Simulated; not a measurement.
**TiN radical: energies up the ladder**

Aim: energies up the ladder, for TiN radical, with the cost of each level. Spin multiplicity 2.

Method: the levels named in each step.

### 1 Starting point

Bond lengths: N1–Ti2 1.716 Å.

Coordinates:

```xyz
2

N     0.0000    0.0000    0.0000
Ti    0.0000    0.0000    1.7159
```

### 2 A rough first relaxation, PBE-D4/def2-SVP

input.yaml reads:

```yaml
crystal:
  periodic: [false, false, false]
  atoms:
    - { symbol: "N", position_ang: [0.0, 0.0, 0.0] }
    - { symbol: Ti, position_ang: [0.0, 0.0, 1.71586] }
magnetization:
  spin_polarized: true
  initial_magnetization: 1
basis:
  gaussian: { orbitals: def2-SVP }
hamiltonian:
  xc: pbe
  dispersion: d4
relax:
  f_tol: 0.03
  max_steps: 200
```

Command:

```sh
$ dft run input.yaml --threads 2 --pin off --max-ram 5120MiB --backend cpu --events-out ev --progress --plain --runs-dir out
```

The runs that follow: Relaxation, PBE0-D4/def2-TZVPP; Frequencies, PBE0-D4/def2-TZVPP; Single point, PBE-D4/def2-TZVPP; Single point, r2SCAN-D4/def2-TZVPP; Single point, B3LYP-D4/def2-TZVPP; Single point, wB97M-V/def2-TZVPP; Single point, B2PLYP/def2-TZVPP; Single point, LDA/def2-TZVPP; Single point, PBE0-D4/def2-SVP; Single point, PBE-D4/def2-SVP.

Before running it: what results should come out? Wanted: N1–Ti2 at PBE0-D4/def2-TZVPP; frequencies at PBE0-D4/def2-TZVPP; energy at PBE-D4/def2-SVP.

As calculated:

| quantity | value |
| --- | --- |
| N1–Ti2 at PBE0-D4/def2-TZVPP | 1.539 Å |
| frequencies at PBE0-D4/def2-TZVPP | 1178 cm⁻¹ |
| energy at PBE-D4/def2-SVP | -24590.708 eV |

A measured dipole moment of NTi is 3.56 D (Liu, Meijer, Perez-Rios, Phys. Chem. Chem. Phys. 22 (2020) 24191); the calculated 3.29 D misses it by -7.6 %. That is PBE0-D4/def2-TZVPP. No mode is imaginary, so the geometry is a minimum. These totals serve in differences with atoms or fragments at the same level; alone they don't rank the methods.

**Sources of the measured values.**

From Liu, Meijer, Perez-Rios, Phys. Chem. Chem. Phys. 22 (2020) 24191, for the gas of NTi: dipole moment 3.56 D.

Cost: 11 timed runs behind this (inputs of 2 atoms) took 2 to 40 s of wall time each (median 9.5 s), on 2 threads of Arm Neoverse V2. For example: PBE0-D4/def2-SVP single point, 2 s; B3LYP-D4/def2-TZVPP single point, 5.9 s; B2PLYP/def2-TZVPP single point, 7.2 s; PBE-D4/def2-TZVPP single point, 9.5 s; PBE0-D4/def2-TZVPP vibrational analysis, 21 s; wB97M-V/def2-TZVPP single point, 40 s. Each time covers all that its run computed. The hosts were shared, so the times are rough. The program was a development build.
